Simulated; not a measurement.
# YS (doublet): from Hartree-Fock to the top rungs, def2-TZVPP

Aim: climb from Hartree-Fock through coupled cluster for YS (doublet) at one geometry and basis, and see what each rung misses.

Computed with an electronic-structure code, Gaussian basis. Level: def2-TZVPP, core rule «outside noble gas», up to 9 orbitals frozen.

To be run: UHF; CCSD(T) on ROHF; CCSD(T) on UHF; CCSDT(Q) on ROHF; CCSDT(Q) on UHF.

13 further runs of the same task are left out: 10 for a known fault of the program, 3 set aside as unsound or not needed.

## Step 1: What is computed

The geometry is a PBE0/def2-TZVP stationary point (not a proven minimum) of the parent state, kept for this charge and spin. No spin-orbit coupling is included. Elements past krypton take def2 core potentials.

2 atoms, charge 0, spin multiplicity 2.

Atoms are counted from 1 here; the program's logs count them from 0.

Bond lengths: Y1–S2 2.552 Å.

In the tables R marks a restricted open-shell determinant and U an unrestricted one; energies count from the table's Hartree-Fock row.

## Step 2: UHF

in.yaml

```yaml
crystal:
  periodic: [false, false, false]
  atoms:
    - {symbol: Y, position_ang: [0.000000, 0.000000, 0.000000]}
    - {symbol: S, position_ang: [0.000000, 0.000000, 2.552200]}
basis:
  gaussian: {orbitals: def2-TZVPP}
magnetization: {spin_polarized: true, initial_magnetization: 1}
hamiltonian: {xc: hf}
output: {orbitals: {seedname: orbitals}}
```

On the command line:

```sh
dft run in.yaml --threads 1 --pin off --events-out ev --progress --plain --max-ram 2560MiB --backend cpu
```

The program printed:

```text
Functional definition: HF
  name "HF"
  cite "Fock, Z. Phys. 61, 126 (1930) doi:10.1007/BF01340294"
  parent pbe
  exchange = exact_x
  correlation = 0
805 factors; their error is unknown
mean field evaluation 1: about -11843.9165 eV, gradient 2.2e1 eV
mean field evaluation 2: about -11842.1602 eV, gradient 3.1e1 eV
mean field evaluation 4: about -11848.4627 eV, gradient 9.5e-1 eV
mean field evaluation 8: about -11848.5212 eV, gradient 2.6e-1 eV
mean field evaluation 16: about -11848.6551 eV, gradient 1.8e-5 eV
mean field evaluation 32: about -11848.1057 eV, gradient 5.5e-1 eV
mean field evaluation 64: about -11848.5987 eV, gradient 5.3e-1 eV
mean field evaluation 96: about -11847.4848 eV, gradient 2.2e-1 eV
mean field evaluation 128: about -11848.5666 eV, gradient 8.3e-1 eV
mean field evaluation 160: about -11848.2458 eV, gradient 3.2e-1 eV
mean field evaluation 192: about -11847.0531 eV, gradient 2.5e-1 eV
mean field evaluation 224: about -11846.4911 eV, gradient 5.7e0 eV
mean field evaluation 256: about -11848.0845 eV, gradient 2.7e-1 eV
mean field evaluation 288: about -11847.7660 eV, gradient 1.2e0 eV
mean field evaluation 320: about -11842.1602 eV, gradient 3.1e1 eV
mean field evaluation 352: about -11847.5146 eV, gradient 7.9e-1 eV
mean field -11848.65509121 eV, -435.4300432949 hartree, gradient 1.8e-5 eV, S^2 0.755390; 8 other end points of the search recorded, 0 dependent functions left out
reference -11848.65509121 eV, -435.4300432949 hartree; 14, 13 occupied and 84, 85 virtual orbitals, 805 factors
Total energy: -11848.65509121 eV, -435.4300432949 hartree
```

Run time: 13 s. Hardware: 1 thread of AMD EPYC 7R13, shared host.

From the report: ⟨S²⟩ of the determinant 0.755 (pure doublet: 0.75).

## Step 3: CCSD(T) on ROHF

in.yaml

```yaml
crystal:
  periodic: [false, false, false]
  atoms:
    - {symbol: Y, position_ang: [0.000000, 0.000000, 0.000000]}
    - {symbol: S, position_ang: [0.000000, 0.000000, 2.552200]}
basis:
  gaussian: {orbitals: def2-TZVPP}
magnetization: {spin_polarized: false, initial_magnetization: 1}
correlation: {method: ccsd_t, electrons: outside_noble_gas}
output: {forces: true}
```

On the command line:

```sh
dft run in.yaml --threads 2 --pin off --events-out ev --progress --plain --max-ram 15360MiB --backend cuda --devices 0, --max-vram 18GiB
```

The program printed:

```text
Functional definition: HF
  name "HF"
  cite "Fock, Z. Phys. 61, 126 (1930) doi:10.1007/BF01340294"
  parent pbe
  exchange = exact_x
  correlation = 0
621 factors; integrals over basis functions are off by at most 8.0e-4 eV
mean field evaluation 1: about -11843.9726 eV, gradient 3.0e1 eV
mean field evaluation 2: about -11843.9797 eV, gradient 3.0e1 eV
mean field evaluation 4: about -11848.4009 eV, gradient 4.3e0 eV
mean field evaluation 8: about -11848.6376 eV, gradient 2.7e-1 eV
mean field evaluation 16: about -11838.0995 eV, gradient 5.1e1 eV
mean field evaluation 32: about -11848.1152 eV, gradient 3.3e-6 eV
mean field evaluation 64: about -11847.2135 eV, gradient 2.2e0 eV
mean field evaluation 96: about -11848.1152 eV, gradient 4.0e-3 eV
mean field evaluation 128: about -11845.1207 eV, gradient 2.4e-1 eV
mean field evaluation 160: about -11847.2017 eV, gradient 5.6e-4 eV
mean field evaluation 192: about -11844.4813 eV, gradient 4.3e-3 eV
mean field evaluation 224: about -11841.9647 eV, gradient 1.9e-2 eV
mean field evaluation 256: about -11841.8930 eV, gradient 1.9e0 eV
mean field evaluation 288: about -11844.2825 eV, gradient 6.7e-4 eV
mean field evaluation 320: about -11848.1152 eV, gradient 3.7e-4 eV
mean field evaluation 352: about -11845.1421 eV, gradient 5.5e-1 eV
mean field evaluation 384: about -11845.1248 eV, gradient 1.2e-1 eV
mean field evaluation 416: about -11845.1156 eV, gradient 4.1e-2 eV
mean field evaluation 448: about -11847.4320 eV, gradient 1.0e0 eV
mean field evaluation 480: about -11844.4813 eV, gradient 9.0e-4 eV
mean field evaluation 512: about -11843.5845 eV, gradient 1.2e1 eV
mean field evaluation 544: about -11844.2978 eV, gradient 4.1e0 eV
mean field evaluation 576: about -11844.2825 eV, gradient 3.0e-2 eV
mean field evaluation 608: about -11844.6188 eV, gradient 7.5e-2 eV
mean field evaluation 640: about -11842.1851 eV, gradient 5.2e-3 eV
mean field -11848.64039468 eV, -435.4295032075 hartree, gradient 8.5e-6 eV, S^2 0.750000; 11 other end points of the search recorded, 0 dependent functions left out
mean field evaluation 672: about -11848.4936 eV, gradient 2.0e0 eV
mean field evaluation 704: about -11847.6942 eV, gradient 2.8e0 eV
mean field evaluation 736: about -11848.3574 eV, gradient 4.7e-2 eV
mean field evaluation 768: about -11848.3031 eV, gradient 4.7e-2 eV
mean field evaluation 800: about -11848.0877 eV, gradient 1.2e-1 eV
determinant -11848.64039468 eV, -435.4295032075 hartree, with singles and doubles -11854.99151089 eV, -435.6629024233 hartree
determinant -11848.11523477 eV, -435.4102039368 hartree, with singles and doubles -11854.16699611 eV, -435.6326020640 hartree
determinant -11847.45990702 eV, -435.3861210861 hartree, with singles and doubles -11853.74859208 eV, -435.6172259996 hartree
determinant -11847.20174646 eV, -435.3766338606 hartree, with singles and doubles -11853.52219336 eV, -435.6089059999 hartree
9 core orbitals not correlated: weight in the atoms' cores, before any rotation towards them, 0.997 or more for the frozen orbitals, at most 0.002 for the correlated occupied ones
reference -11848.64039468 eV, -435.4295032075 hartree; 5, 4 occupied and 84, 85 virtual orbitals, 621 factors
second order -6.04858249 eV of doubles, -0.00369344 eV of singles
cycle   1  -6.28957363 eV  change   -2.1e-1 eV  update   2.9e-2
cycle   2  -6.31918135 eV  change   -3.0e-2 eV  update   1.2e-2
cycle   3  -6.31772110 eV  change    1.5e-3 eV  update   9.1e-3
cycle   4  -6.32161974 eV  change   -3.9e-3 eV  update   5.0e-3
cycle   5  -6.32276703 eV  change   -1.1e-3 eV  update   3.2e-3
cycle   6  -6.32410382 eV  change   -1.3e-3 eV  update   1.4e-3
cycle   7  -6.32412606 eV  change   -2.2e-5 eV  update   6.7e-4
cycle   8  -6.32411618 eV  change    9.9e-6 eV  update   3.4e-4
cycle   9  -6.32420335 eV  change   -8.7e-5 eV  update   1.8e-4
cycle  10  -6.32415366 eV  change    5.0e-5 eV  update   8.0e-5
cycle  11  -6.32415270 eV  change    9.7e-7 eV  update   3.7e-5
cycle  12  -6.32416795 eV  change   -1.5e-5 eV  update   1.5e-5
cycle  13  -6.32416737 eV  change    5.8e-7 eV  update   7.4e-6
cycle  14  -6.32416781 eV  change   -4.4e-7 eV  update   3.9e-6
cycle  15  -6.32416885 eV  change   -1.0e-6 eV  update   2.5e-6
cycle  16  -6.32416764 eV  change    1.2e-6 eV  update   1.8e-6
cycle  17  -6.32416812 eV  change   -4.8e-7 eV  update   1.0e-6
cycle  18  -6.32416806 eV  change    6.7e-8 eV  update   6.2e-7
perturbative correction -0.52229483 eV, -0.0191939809 hartree
the calculation of the forces begins
mean field evaluation 832: about -11848.6404 eV, gradient 8.5e-6 eV
Total energy: -11855.48685756 eV, -435.6811060778 hartree
Atom 0 at     0.000000     0.000000     0.000000 Å, force     0.000000     0.000000     3.053360 eV/Å
Atom 1 at     0.000000     0.000000     2.552200 Å, force    -0.000000     0.000000    -3.053360 eV/Å
Dipole moment:     0.000000    -0.000000    -1.531065 e Å
```

Run time: 11 s. Hardware: 1 × H100 (card shared with other runs) with 2 threads of AMD EPYC 7R13, shared host; peak host memory 0.94 GiB.

From the report: correlation -6.8465 eV; T1 0.043; largest double amplitude 0.06.

## Step 4: CCSD(T) on UHF

in.yaml: that of step 3 with these lines changed.

```diff
@@ -7,3 +7,3 @@
   gaussian: {orbitals: def2-TZVPP}
-magnetization: {spin_polarized: false, initial_magnetization: 1}
+magnetization: {spin_polarized: true, initial_magnetization: 1}
 correlation: {method: ccsd_t, electrons: outside_noble_gas}
```

The command is unchanged.

The program printed:

```text
Functional definition: HF
  name "HF"
  cite "Fock, Z. Phys. 61, 126 (1930) doi:10.1007/BF01340294"
  parent pbe
  exchange = exact_x
  correlation = 0
621 factors; integrals over basis functions are off by at most 8.0e-4 eV
mean field evaluation 1: about -11844.0309 eV, gradient 2.2e1 eV
mean field evaluation 2: about -11844.0385 eV, gradient 2.2e1 eV
mean field evaluation 4: about -11848.4936 eV, gradient 2.0e0 eV
mean field evaluation 8: about -11848.6433 eV, gradient 2.6e-1 eV
mean field evaluation 16: about -11848.6552 eV, gradient 1.8e-6 eV
mean field evaluation 32: about -11848.0880 eV, gradient 5.2e-3 eV
mean field evaluation 64: about -11848.0878 eV, gradient 1.3e-4 eV
mean field evaluation 96: about -11847.9635 eV, gradient 5.4e0 eV
mean field evaluation 128: about -11848.2789 eV, gradient 3.5e-1 eV
mean field evaluation 160: about -11848.4858 eV, gradient 4.9e-1 eV
mean field evaluation 192: about -11847.5522 eV, gradient 2.2e0 eV
mean field evaluation 224: about -11848.0880 eV, gradient 4.5e-3 eV
mean field evaluation 256: about -11847.6197 eV, gradient 1.7e0 eV
mean field evaluation 288: about -11848.3033 eV, gradient 1.2e-1 eV
mean field evaluation 320: about -11848.0878 eV, gradient 5.2e-3 eV
mean field evaluation 352: about -11847.5218 eV, gradient 2.4e0 eV
mean field evaluation 384: about -11847.6908 eV, gradient 1.2e0 eV
mean field evaluation 416: about -11847.7047 eV, gradient 5.1e-3 eV
mean field evaluation 448: about -11848.1622 eV, gradient 7.9e-1 eV
mean field evaluation 480: about -11848.2627 eV, gradient 1.9e0 eV
mean field evaluation 512: about -11847.8193 eV, gradient 9.5e-4 eV
mean field evaluation 544: about -11847.0593 eV, gradient 8.0e-3 eV
mean field evaluation 576: about -11847.5238 eV, gradient 6.9e-1 eV
mean field evaluation 608: about -11847.3591 eV, gradient 5.7e-1 eV
mean field evaluation 640: about -11846.5202 eV, gradient 8.6e0 eV
mean field evaluation 672: about -11846.7544 eV, gradient 1.9e0 eV
mean field evaluation 704: about -11847.4265 eV, gradient 2.3e-2 eV
mean field evaluation 736: about -11844.2331 eV, gradient 8.9e0 eV
mean field evaluation 768: about -11847.2817 eV, gradient 4.9e-2 eV
mean field evaluation 800: about -11847.2835 eV, gradient 6.2e-2 eV
mean field evaluation 832: about -11847.2830 eV, gradient 2.0e-2 eV
mean field evaluation 864: about -11845.8758 eV, gradient 5.8e0 eV
mean field evaluation 896: about -11848.2514 eV, gradient 4.2e-3 eV
mean field evaluation 928: about -11848.0876 eV, gradient 1.8e-2 eV
mean field evaluation 960: about -11847.7698 eV, gradient 4.4e0 eV
mean field evaluation 992: about -11848.0880 eV, gradient 1.2e-3 eV
mean field evaluation 1024: about -11847.7169 eV, gradient 2.7e-1 eV
mean field evaluation 1056: about -11847.7031 eV, gradient 2.3e-1 eV
mean field evaluation 1088: about -11847.7012 eV, gradient 2.8e-4 eV
mean field evaluation 1120: about -11847.7025 eV, gradient 2.0e-2 eV
mean field evaluation 1152: about -11847.6633 eV, gradient 6.8e-2 eV
mean field evaluation 1184: about -11847.6613 eV, gradient 1.5e-3 eV
mean field evaluation 1216: about -11848.1763 eV, gradient 8.2e-1 eV
mean field evaluation 1248: about -11848.1070 eV, gradient 1.5e0 eV
mean field evaluation 1280: about -11848.0695 eV, gradient 7.5e-1 eV
mean field evaluation 1312: about -11848.1167 eV, gradient 8.8e-1 eV
mean field evaluation 1344: about -11848.2973 eV, gradient 1.7e-1 eV
mean field evaluation 1376: about -11848.0769 eV, gradient 1.5e-1 eV
mean field -11848.65521089 eV, -435.4300476933 hartree, gradient 2.1e-6 eV, S^2 0.755390; 40 other end points of the search recorded, 0 dependent functions left out
determinant -11848.65521089 eV, -435.4300476933 hartree, with singles and doubles -11855.00440636 eV, -435.6633763231 hartree
determinant -11848.35600263 eV, -435.4190519923 hartree, with singles and doubles -11854.12477982 eV, -435.6310506440 hartree
determinant -11848.30350769 eV, -435.4171228391 hartree, with singles and doubles -11854.11905450 eV, -435.6308402424 hartree
determinant -11848.29849207 eV, -435.4169385182 hartree, with singles and doubles -11854.63673532 eV, -435.6498646617 hartree
determinant -11848.28411573 eV, -435.4164101976 hartree, with singles and doubles -11854.12094301 eV, -435.6309096438 hartree
determinant -11848.25140266 eV, -435.4152080144 hartree, with singles and doubles -11854.18298873 eV, -435.6331897819 hartree
determinant -11848.08803114 eV, -435.4092042218 hartree, with singles and doubles -11853.25421694 eV, -435.5990580482 hartree
determinant -11848.08780212 eV, -435.4091958055 hartree, with singles and doubles -11853.25480884 eV, -435.5990798002 hartree
determinant -11848.08777072 eV, -435.4091946515 hartree, with singles and doubles -11853.25485978 eV, -435.5990816722 hartree
determinant -11847.81931901 eV, -435.3993292332 hartree, with singles and doubles -11852.97502391 eV, -435.5887978936 hartree
determinant -11847.70735695 eV, -435.3952147035 hartree, with singles and doubles -11853.07700596 eV, -435.5925456650 hartree
determinant -11847.70425785 eV, -435.3951008136 hartree, with singles and doubles -11853.07519242 eV, -435.5924790187 hartree
determinant -11847.70253983 eV, -435.3950376776 hartree, with singles and doubles -11853.08207116 eV, -435.5927318077 hartree
determinant -11847.70123247 eV, -435.3949896328 hartree, with singles and doubles -11853.07975936 eV, -435.5926468505 hartree
determinant -11847.66549556 eV, -435.3936763257 hartree, with singles and doubles -11853.56400599 eV, -435.6104425858 hartree
determinant -11847.66127010 eV, -435.3935210430 hartree, with singles and doubles -11852.85693626 eV, -435.5844582525 hartree
determinant -11847.52105858 eV, -435.3883683646 hartree, with singles and doubles -11853.79222651 eV, -435.6188295352 hartree
determinant -11847.42656392 eV, -435.3848957499 hartree, with singles and doubles -11853.32861332 eV, -435.6017920649 hartree
determinant -11847.36211339 eV, -435.3825272364 hartree, with singles and doubles -11853.17807444 eV, -435.5962598630 hartree
determinant -11847.32691117 eV, -435.3812335790 hartree, with singles and doubles -11852.83949414 eV, -435.5838172665 hartree
determinant -11847.22559670 eV, -435.3775103409 hartree, with singles and doubles -11852.75651031 eV, -435.5807676670 hartree
determinant -11847.13255463 eV, -435.3740911080 hartree, with singles and doubles -11853.42917750 eV, -435.6054877304 hartree
determinant -11847.05932729 eV, -435.3714000528 hartree, with singles and doubles -11852.48015391 eV, -435.5706117566 hartree
determinant -11848.65521089 eV, -435.4300476933 hartree, with singles and doubles -11854.97073544 eV, -435.6621389397 hartree
determinant -11848.29849207 eV, -435.4169385182 hartree, with singles and doubles -11854.91161013 eV, -435.6599661247 hartree
9 core orbitals not correlated: weight in the atoms' cores, before any rotation towards them, 0.997 or more for the frozen orbitals, at most 0.002 for the correlated occupied ones
reference -11848.65521089 eV, -435.4300476933 hartree; 5, 4 occupied and 84, 85 virtual orbitals, 621 factors
second order -6.04568482 eV of doubles, -0.00000000 eV of singles
cycle   1  -6.31552642 eV  change   -1.9e-6 eV  update   3.0e-6
cycle   2  -6.31552462 eV  change    1.8e-6 eV  update   2.2e-6
cycle   3  -6.31552558 eV  change   -9.7e-7 eV  update   1.8e-6
cycle   4  -6.31552520 eV  change    3.8e-7 eV  update   7.9e-7
cycle   5  -6.31552521 eV  change   -9.1e-9 eV  update   5.2e-7
cycle   6  -6.31552526 eV  change   -5.0e-8 eV  update   2.9e-7
perturbative correction -0.52200893 eV, -0.0191834744 hartree
the calculation of the forces begins
mean field evaluation 1408: about -11848.6364 eV, gradient 1.9e-1 eV
Total energy: -11855.49274508 eV, -435.6813224401 hartree
Atom 0 at     0.000000     0.000000     0.000000 Å, force     0.000000     0.000000     3.058843 eV/Å
Atom 1 at     0.000000     0.000000     2.552200 Å, force    -0.000000    -0.000000    -3.058843 eV/Å
Dipole moment:     0.000000     0.000000    -1.539213 e Å
```

Run time: 15 s. Hardware: 1 × H100 (card shared with other runs) with 2 threads of AMD EPYC 7R13, shared host; peak host memory 0.93 GiB.

From the report: ⟨S²⟩ of the determinant 0.755 (pure doublet: 0.75); correlation -6.8375 eV; T1 0.042; largest double amplitude 0.06.

(Continued in part 2 of 2.)
